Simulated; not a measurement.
# TiO2: Ga on a Ti site, part 3 of 3

What does Ga on a Ti site do to the electrons of TiO2 (C2/m host)? The defect is relaxed in a supercell and its densities are compared with the perfect crystal's.

DFT PBE, scalar-relativistic, plane waves, PAW. Earlier steps stand in the parts before.

**5. Energy-resolved densities of the defect cell**

File input.yaml:

```yaml
crystal:
  lattice:
    - [0.0, -7.533873, 0.0]
    - [-4.225251, -1.883468, -6.328967]
    - [8.081903, -1.883468, -6.328967]
  atoms:
    - { symbol: Ga, position: [0.1760673054, 0.8444086846, 0.4507571164] }
    - { symbol: Ti, position: [0.67921324, 0.8361479647, 0.4469890511], spin: -0.01 }
    - { symbol: Ti, position: [0.4288836542, 0.3363448709, 0.9464640154] }
    - { symbol: Ti, position: [0.9304301258, 0.3355545909, 0.9466835407] }
    - { symbol: Ti, position: [0.1772416675, 0.5468044677, 0.7432829166] }
    - { symbol: Ti, position: [0.4252727346, 0.0426600206, 0.2465603427] }
    - { symbol: Ti, position: [0.6773625392, 0.5444258725, 0.7458179917] }
    - { symbol: Ti, position: [0.928099799, 0.0429734522, 0.2462909471] }
    - { symbol: Ti, position: [0.070639544, 0.6664359355, 0.0513532638] }
    - { symbol: Ti, position: [0.5708283262, 0.6664268226, 0.0511454085] }
    - { symbol: Ti, position: [0.3209297234, 0.1646914406, 0.5533586701] }
    - { symbol: Ti, position: [0.8204078554, 0.1640129827, 0.5546012834] }
    - { symbol: Ti, position: [0.0737451438, 0.9553611389, 0.7537757386] }
    - { symbol: Ti, position: [0.3247061343, 0.4510259143, 0.2528071639], spin: -0.04 }
    - { symbol: Ti, position: [0.5727547036, 0.9566389562, 0.7539488681] }
    - { symbol: Ti, position: [0.8226052708, 0.4539367077, 0.2569474614], spin: -0.01 }
    - { symbol: O, position: [0.0922071543, 0.7579153284, 0.8737753162] }
    - { symbol: O, position: [0.3449935983, 0.2535379031, 0.3736310326], spin: 0.01 }
    - { symbol: O, position: [0.5926544653, 0.7581420166, 0.8733578376] }
    - { symbol: O, position: [0.8410276399, 0.2569198407, 0.3748983813] }
    - { symbol: O, position: [0.1763686546, 0.0105929988, 0.2829091227] }
    - { symbol: O, position: [0.6772204456, 0.0065326139, 0.2853567158] }
    - { symbol: O, position: [0.4266734922, 0.5080593405, 0.7857370675] }
    - { symbol: O, position: [0.9267210996, 0.5073847328, 0.7859716493] }
    - { symbol: O, position: [0.0009255805, 0.8653301093, 0.1293935733], spin: 0.01 }
    - { symbol: O, position: [0.5025543981, 0.8642055127, 0.1297552538], spin: 0.01 }
    - { symbol: O, position: [0.2517304935, 0.365415153, 0.6299936156] }
    - { symbol: O, position: [0.7511122287, 0.3644170958, 0.6318402685] }
    - { symbol: O, position: [0.1562715592, 0.7428521625, 0.6288701453] }
    - { symbol: O, position: [0.4079060893, 0.2421526586, 0.1266636284], spin: 0.01 }
    - { symbol: O, position: [0.6580777388, 0.7419443049, 0.6274113312] }
    - { symbol: O, position: [0.9059107783, 0.2453244673, 0.1287280205], spin: 0.02 }
    - { symbol: O, position: [0.0868705099, 0.0909137684, 0.5632105071] }
    - { symbol: O, position: [0.3370567093, 0.5900785058, 0.0626347515] }
    - { symbol: O, position: [0.5871175061, 0.0895742247, 0.5632465319] }
    - { symbol: O, position: [0.8363926846, 0.591129879, 0.0647072995], spin: 0.01 }
    - { symbol: O, position: [0.2518878948, 0.631949507, 0.3599928164], spin: 0.41 }
    - { symbol: O, position: [0.74991262, 0.6327187951, 0.3691544329], spin: 0.05 }
    - { symbol: O, position: [0.4986386662, 0.1358639122, 0.8679990374] }
    - { symbol: O, position: [0.9994558721, 0.1350119598, 0.869183802] }
    - { symbol: O, position: [0.1629126361, 0.4089823352, 0.9392592818] }
    - { symbol: O, position: [0.4163235548, 0.9057995489, 0.4350305834], spin: 0.04 }
    - { symbol: O, position: [0.6634248527, 0.4094813525, 0.9380384365] }
    - { symbol: O, position: [0.9128085701, 0.9076296027, 0.4350199817], spin: 0.03 }
    - { symbol: O, position: [0.0727830553, 0.4934706607, 0.2193267562], spin: 0.16 }
    - { symbol: O, position: [0.5716593607, 0.4936550171, 0.219030976], spin: 0.16 }
    - { symbol: O, position: [0.3234034707, 0.9923531714, 0.7151619995] }
    - { symbol: O, position: [0.8230901157, 0.9928096649, 0.7154064084] }
magnetization:
  spin_polarized: true
basis:
  ecutwfc: 420
  fft_grid_basis: typed
kpoints:
  mp_grid: { grid: [2, 2, 1] }
hamiltonian:
  xc: pbe
  pseudopotentials: { kind: paw }
scf:
  occupations: { method: gaussian, width: 0.05 }
  n_extra_bands: 18
output:
  forces: true
  stress: false
  eigenvalues: true
  bader: false
  write_density: false
  volumetric_format: npy
  populations: true
  band_densities:
    - { e_range: [-0.71, -0.1] }
    - { e_range: [0.11, 0.72] }
    - { e_range: [0.09, 0.2] }
  dos:
    e_range: [-30, 8]
    de: 0.02
    method: { smearing: { sigma: 0.03, scheme: gaussian } }
    projected: { site_lists: { Ga: [Ga], O: [O], Ti: [Ti] } }
checkpoint:
  read: start.run
  write: ck
  compress: false
  write_wavefunctions: false
  write_every: 100000
```

Launch:

```sh
$ dft run input.yaml --threads 4 --pin off --max-ram 10240MiB --backend cpu --events-out ev --progress --plain --runs-dir out
```

The log of the run, shortened:

```text
Warning: the band count 211 (scf.n_extra_bands) hosts the net moment |M| = 0.8600 μB (N_el = 385) but caps the reachable moment at 2·n_bands − N_el = 37.0000 μB, below the 241 bands that the automatic rule leaves for it — a moment growing past the seed, or the majority channel's smearing [...]
Warning: checkpoint.read: spin seed differs: saved c2d36e39b986…, current 5dd2a897e4c2…; the loaded state replaces the seed-built initial guess (but the starting_ns of a DFT+U solve that opens without the state's occupation matrices), so the run may converge into the producing seed's [...]
Warning: RAYON_NUM_THREADS=4 ignored (pool sized by the plan → 4); use --threads N
[...]
    36      O      6.4425     0.5145
    37      O      6.5306     0.0625
    38      O      6.5413     0.0032
    39      O      6.5435     0.0018
    40      O      6.7114     0.0053
    41      O      6.6889     0.0412
    42      O      6.7126     0.0049
    43      O      6.6892     0.0399
    44      O      6.6140     0.1878
    45      O      6.6134     0.1847
    46      O      6.6504     0.0017
    47      O      6.6499     0.0018
  spilling = 0.003323 (of n_electrons = 385.000000)
--- Band densities, each state counted as filled ---
  window                                       electrons  max residual (eV)  cut levels
  e_range: [-0.71, -0.1]           13.250000 + 13.000000             2.5e-6           0
  e_range: [0.11, 0.72]              0.000000 + 1.000000             2.3e-6           0
  e_range: [0.09, 0.2]               0.000000 + 1.000000             2.3e-6           0
```

Run time: 26 s. Hardware: 4 threads of AMD EPYC 9R45 (Zen 5), shared host; peak memory 3.4 GiB.

A state near the Fermi level.

The state is partly localised: about 50 % lies on the atoms within 3.2 Å of the site, which are 20 % of all atoms; the largest shares are on one O atom 1.9 Å from the site (40 %), two O atoms 4.1 Å from the site (30 % together) and one O atom 4.2 Å from the site (under 10 %).
Its character is O 2p (over 95 %).
The window holds 1 spin-orbital, empty, all of one spin.
The perfect supercell's gap is 2.8 eV at this level.

**6. The defect with charge -1**

File input.yaml:

```yaml
crystal:
  lattice:
    - [0.0, -7.533873, 0.0]
    - [-4.225251, -1.883468, -6.328967]
    - [8.081903, -1.883468, -6.328967]
  atoms:
    - { symbol: Ga, position: [0.1760673054, 0.8444086846, 0.4507571164], spin: 0.2 }
    - { symbol: Ti, position: [0.67921324, 0.8361479647, 0.4469890511] }
    - { symbol: Ti, position: [0.4288836542, 0.3363448709, 0.9464640154] }
    - { symbol: Ti, position: [0.9304301258, 0.3355545909, 0.9466835407] }
    - { symbol: Ti, position: [0.1772416675, 0.5468044677, 0.7432829166] }
    - { symbol: Ti, position: [0.4252727346, 0.0426600206, 0.2465603427] }
    - { symbol: Ti, position: [0.6773625392, 0.5444258725, 0.7458179917] }
    - { symbol: Ti, position: [0.928099799, 0.0429734522, 0.2462909471] }
    - { symbol: Ti, position: [0.070639544, 0.6664359355, 0.0513532638] }
    - { symbol: Ti, position: [0.5708283262, 0.6664268226, 0.0511454085] }
    - { symbol: Ti, position: [0.3209297234, 0.1646914406, 0.5533586701] }
    - { symbol: Ti, position: [0.8204078554, 0.1640129827, 0.5546012834] }
    - { symbol: Ti, position: [0.0737451438, 0.9553611389, 0.7537757386] }
    - { symbol: Ti, position: [0.3247061343, 0.4510259143, 0.2528071639] }
    - { symbol: Ti, position: [0.5727547036, 0.9566389562, 0.7539488681] }
    - { symbol: Ti, position: [0.8226052708, 0.4539367077, 0.2569474614] }
    - { symbol: O, position: [0.0922071543, 0.7579153284, 0.8737753162] }
    - { symbol: O, position: [0.3449935983, 0.2535379031, 0.3736310326] }
    - { symbol: O, position: [0.5926544653, 0.7581420166, 0.8733578376] }
    - { symbol: O, position: [0.8410276399, 0.2569198407, 0.3748983813] }
    - { symbol: O, position: [0.1763686546, 0.0105929988, 0.2829091227], spin: 0.2 }
    - { symbol: O, position: [0.6772204456, 0.0065326139, 0.2853567158] }
    - { symbol: O, position: [0.4266734922, 0.5080593405, 0.7857370675] }
    - { symbol: O, position: [0.9267210996, 0.5073847328, 0.7859716493] }
    - { symbol: O, position: [0.0009255805, 0.8653301093, 0.1293935733] }
    - { symbol: O, position: [0.5025543981, 0.8642055127, 0.1297552538] }
    - { symbol: O, position: [0.2517304935, 0.365415153, 0.6299936156] }
    - { symbol: O, position: [0.7511122287, 0.3644170958, 0.6318402685] }
    - { symbol: O, position: [0.1562715592, 0.7428521625, 0.6288701453], spin: 0.2 }
    - { symbol: O, position: [0.4079060893, 0.2421526586, 0.1266636284] }
    - { symbol: O, position: [0.6580777388, 0.7419443049, 0.6274113312] }
    - { symbol: O, position: [0.9059107783, 0.2453244673, 0.1287280205] }
    - { symbol: O, position: [0.0868705099, 0.0909137684, 0.5632105071] }
    - { symbol: O, position: [0.3370567093, 0.5900785058, 0.0626347515] }
    - { symbol: O, position: [0.5871175061, 0.0895742247, 0.5632465319] }
    - { symbol: O, position: [0.8363926846, 0.591129879, 0.0647072995] }
    - { symbol: O, position: [0.2518878948, 0.631949507, 0.3599928164], spin: 0.41 }
    - { symbol: O, position: [0.74991262, 0.6327187951, 0.3691544329] }
    - { symbol: O, position: [0.4986386662, 0.1358639122, 0.8679990374] }
    - { symbol: O, position: [0.9994558721, 0.1350119598, 0.869183802] }
    - { symbol: O, position: [0.1629126361, 0.4089823352, 0.9392592818] }
    - { symbol: O, position: [0.4163235548, 0.9057995489, 0.4350305834], spin: 0.2 }
    - { symbol: O, position: [0.6634248527, 0.4094813525, 0.9380384365] }
    - { symbol: O, position: [0.9128085701, 0.9076296027, 0.4350199817], spin: 0.2 }
    - { symbol: O, position: [0.0727830553, 0.4934706607, 0.2193267562], spin: 0.16 }
    - { symbol: O, position: [0.5716593607, 0.4936550171, 0.219030976], spin: 0.16 }
    - { symbol: O, position: [0.3234034707, 0.9923531714, 0.7151619995] }
    - { symbol: O, position: [0.8230901157, 0.9928096649, 0.7154064084] }
magnetization:
  spin_polarized: true
total_charge: -1
basis:
  ecutwfc: 420
  fft_grid_basis: typed
kpoints:
  mp_grid: { grid: [2, 2, 1] }
hamiltonian:
  xc: pbe
  pseudopotentials: { kind: paw }
scf:
  occupations: { method: gaussian, width: 0.05 }
output:
  forces: true
  stress: false
  eigenvalues: true
  bader: true
  write_density: true
  volumetric_format: npy
  populations: true
```

Launch:

```sh
$ dft run input.yaml --threads 4 --pin off --max-ram 10240MiB --backend cpu --events-out ev --progress --plain --runs-dir out
```

The log of the run, shortened:

```text
Warning: RAYON_NUM_THREADS=4 ignored (pool sized by the plan → 4); use --threads N
[...]
[... 5 set-up lines as earlier in the session ...]
[...]
Crystal: 48 atoms, lattice volume = 586.825 Å³
Basis set: ecut = 420 eV, 11453 PW (Γ), exchange–correlation on 108×108×144 points (8 copies of the dense FFT grid, shifted against one another)
[...]
WARN: the starting moments were not kept: the SCF closed with an absolute magnetisation of 1.7e-6 μB, where they sum to 1.73 μB in size (8 sites). That is at most 0.1 of that sum. Measured as dr2_m measures the in/out step, that magnetisation stands 3.2e-13 eV from none, at or under the [...]
    34      O     -1.2150     0.0012     0.0000
    35      O     -1.2192     0.0012     0.0000
    36      O     -1.0936     0.0050     0.0000
    37      O     -1.0382     0.0045     0.0000
    38      O     -1.0445     0.0045     0.0000
    39      O     -1.0455     0.0044     0.0000
    40      O     -1.2161     0.0012     0.0000
    41      O     -1.2262     0.0030     0.0000
    42      O     -1.2172     0.0012     0.0000
    43      O     -1.2261     0.0029     0.0000
    44      O     -1.1529     0.0017     0.0000
    45      O     -1.1527     0.0017     0.0000
    46      O     -1.1517     0.0019     0.0000
    47      O     -1.1512     0.0018     0.0000
  estimated error of the sums over rays = 5.8e-4 e
```

It took 94 s on 4 threads of AMD EPYC 9R45 (Zen 5), shared host; peak memory 3.1 GiB.

**7. Summary of results**

The summary covers parts 1 to 3.

| quantity | value |
| --- | --- |
| gap of the perfect supercell on its mesh | 2.76 eV |
| neutral defect | moment 1.00 μB, largest force 0.04 eV/Å |
| charge -1 | moment 0.00 μB, largest force 3.14 eV/Å |

What this shows: The supercell carries 1.0 μB. The unpaired spin is localised: about 55 % lies on the atoms within 3.2 Å of the site, which are 20 % of all atoms; mostly on one O atom 1.9 Å from the site (50 %) and two O atoms 4.1 Å from the site (35 % together). The state is partly localised: about 50 % lies on the atoms within 3.2 Å of the site, which are 20 % of all atoms; the largest shares are on one O atom 1.9 Å from the site (40 %), two O atoms 4.1 Å from the site (30 % together) and one O atom 4.2 Å from the site (under 10 %). Its character is O 2p (over 95 %). The supercell is small: defect states overlap with their copies. A semilocal functional narrows the host's gap and tends to spread defect states.
